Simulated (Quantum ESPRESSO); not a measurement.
# HfTeSe (P3m1) in Quantum ESPRESSO: notebook, part 2 of 2

Quantum ESPRESSO 7.5. The steps go on from the part before.

## (4) Single point, LDA, 28.30 Å³/atom

pw.in reads:

```
&CONTROL
  calculation = 'scf'
  prefix = 'pwscf'
  outdir = './tmp'
  pseudo_dir = './pseudo'
  tstress = .true.
  disk_io = 'nowf'
/
&SYSTEM
  ibrav = 0
  nat = 3
  ntyp = 3
  ecutwfc = 45
  ecutrho = 360
  nbnd = 19
  occupations = 'smearing'
  smearing = 'fd'
  degauss = 0.00367493
/
&ELECTRONS
  conv_thr = 6d-10
  electron_maxstep = 120
  mixing_beta = 0.5
/
ATOMIC_SPECIES
Hf   178.4900 hf_lda_v1.uspp.F.UPF
Te   127.6000 te_lda_v1.uspp.F.UPF
Se    78.9710 se_lda_v1.uspp.F.UPF
CELL_PARAMETERS angstrom
   3.8315198151    0.0000000000    0.0000000000
  -1.9157599076    3.3181934950    0.0000000000
   0.0000000000    0.0000000000    6.6780876284
ATOMIC_POSITIONS crystal
Hf     0.0000000000    0.0000000000    0.9817656800
Te     0.6666666667    0.3333333333    0.2507150000
Se     0.3333333333    0.6666666667    0.7675193100
K_POINTS automatic
8 8 4 0 0 0
```

Command:

```console
$ OMP_NUM_THREADS=1 mpirun -n 2 pw.x -nk 2 -in pw.in > pw.out
```

It took 18 s on 2 MPI ranks of AMD EPYC 9R45 (Zen 5), shared host; peak memory 0.62 GiB.

It converged, with:

- Free energy: -3109.4478 eV
- Pressure: -1.1 GPa
- Band gap on the k mesh: none (metal or under the smearing width)

## (5) Single point, LDA, 28.89 Å³/atom

pw.in, as its differences from that of step 4:

```diff
@@ -29,5 +29,5 @@
 CELL_PARAMETERS angstrom
-   3.8315198151    0.0000000000    0.0000000000
-  -1.9157599076    3.3181934950    0.0000000000
-   0.0000000000    0.0000000000    6.6780876284
+   3.8579449247    0.0000000000    0.0000000000
+  -1.9289724624    3.3410783112    0.0000000000
+   0.0000000000    0.0000000000    6.7241448606
 ATOMIC_POSITIONS crystal
```

Command:

```console
$ OMP_NUM_THREADS=1 mpirun -n 2 pw.x -nk 2 -in pw.in > pw.out
```

Wall time 19 s (2 MPI ranks of AMD EPYC 9R45 (Zen 5), shared host); peak memory 0.62 GiB.

The run converged. Its results:

```yaml
Free_energy: -3109.4286 eV
Pressure: -2.5 GPa
Band_gap_on_the_k_mesh: none (metal or under the smearing width)
```

## (6) Single point, LDA, 29.48 Å³/atom

pw.in, as its differences from that of step 5:

```diff
@@ -29,5 +29,5 @@
 CELL_PARAMETERS angstrom
-   3.8579449247    0.0000000000    0.0000000000
-  -1.9289724624    3.3410783112    0.0000000000
-   0.0000000000    0.0000000000    6.7241448606
+   3.8840129109    0.0000000000    0.0000000000
+  -1.9420064555    3.3636538495    0.0000000000
+   0.0000000000    0.0000000000    6.7695796500
 ATOMIC_POSITIONS crystal
```

Potentials or basis: GBRV 1.5 LDA.

Command:

```console
$ OMP_NUM_THREADS=1 mpirun -n 2 pw.x -nk 2 -in pw.in > pw.out
```

It took 19 s on 2 MPI ranks of AMD EPYC 9R45 (Zen 5), shared host; peak memory 0.64 GiB.

Results (log left out):

```yaml
Free_energy: -3109.3944 eV
Pressure: -3.8 GPa
Band_gap_on_the_k_mesh: none (metal or under the smearing width)
```

## (7) Single point, LDA, 30.07 Å³/atom

pw.in, as its differences from that of step 6:

```diff
@@ -29,5 +29,5 @@
 CELL_PARAMETERS angstrom
-   3.8840129109    0.0000000000    0.0000000000
-  -1.9420064555    3.3636538495    0.0000000000
-   0.0000000000    0.0000000000    6.7695796500
+   3.9097356003    0.0000000000    0.0000000000
+  -1.9548678002    3.3859303520    0.0000000000
+   0.0000000000    0.0000000000    6.8144126099
 ATOMIC_POSITIONS crystal
```

Command:

```console
$ OMP_NUM_THREADS=1 mpirun -n 2 pw.x -nk 2 -in pw.in > pw.out
```

Run time: 20 s. Hardware: 2 MPI ranks of AMD EPYC 9R45 (Zen 5), shared host; peak memory 0.64 GiB.

The run converged. Its results:

| Quantity | Value |
| --- | --- |
| Free energy | -3109.3470 eV |
| Pressure | -5.0 GPa |
| Band gap on the k mesh | none (metal or under the smearing width) |

## (8) Single point, LDA, 30.66 Å³/atom

pw.in, as its differences from that of step 7:

```diff
@@ -29,5 +29,5 @@
 CELL_PARAMETERS angstrom
-   3.9097356003    0.0000000000    0.0000000000
-  -1.9548678002    3.3859303520    0.0000000000
-   0.0000000000    0.0000000000    6.8144126099
+   3.9351242052    0.0000000000    0.0000000000
+  -1.9675621027    3.4079175288    0.0000000000
+   0.0000000000    0.0000000000    6.8586632823
 ATOMIC_POSITIONS crystal
```

Command:

```console
$ OMP_NUM_THREADS=1 mpirun -n 2 pw.x -nk 2 -in pw.in > pw.out
```

It took 20 s on 2 MPI ranks of AMD EPYC 9R45 (Zen 5), shared host; peak memory 0.66 GiB.

It converged, with:

- Free energy: -3109.2876 eV
- Pressure: -6.0 GPa
- Band gap on the k mesh: none (metal or under the smearing width)

## (9) Single point, LDA, 31.25 Å³/atom

pw.in, as its differences from that of step 8:

```diff
@@ -29,5 +29,5 @@
 CELL_PARAMETERS angstrom
-   3.9351242052    0.0000000000    0.0000000000
-  -1.9675621027    3.4079175288    0.0000000000
-   0.0000000000    0.0000000000    6.8586632823
+   3.9601893664    0.0000000000    0.0000000000
+  -1.9800946833    3.4296245951    0.0000000000
+   0.0000000000    0.0000000000    6.9023502135
 ATOMIC_POSITIONS crystal
```

Potentials or basis: GBRV 1.5 LDA.

Command:

```console
$ OMP_NUM_THREADS=1 mpirun -n 2 pw.x -nk 2 -in pw.in > pw.out
```

Run time: 20 s. Hardware: 2 MPI ranks of AMD EPYC 9R45 (Zen 5), shared host; peak memory 0.68 GiB.

It converged, with:

```yaml
Free_energy: -3109.2175 eV
Pressure: -6.9 GPa
Band_gap_on_the_k_mesh: none (metal or under the smearing width)
```

## (10) Equation of state, LDA

Potentials or basis: GBRV 1.5 LDA.

No new run: the results of the series are fitted here.

Results:

- Equilibrium volume: 27.91 Å³/atom
- Bulk modulus at fixed shape and positions: 76 GPa
- Pressure derivative of the bulk modulus: 4.2

Energy against volume, from the lowest point:
```tsv
volume (Å³/atom)	energy (meV/atom)
27.712	0.00
28.301	0.90
28.891	7.32
29.480	18.70
30.070	34.52
30.660	54.30
31.249	77.66
```

Caveat: the cell was scaled at fixed shape and fractional positions, which overstates the stiffness of a crystal with free parameters, most of all of layers and chains. The run has no spin-orbit coupling, so splittings on Hf, Te are missing.
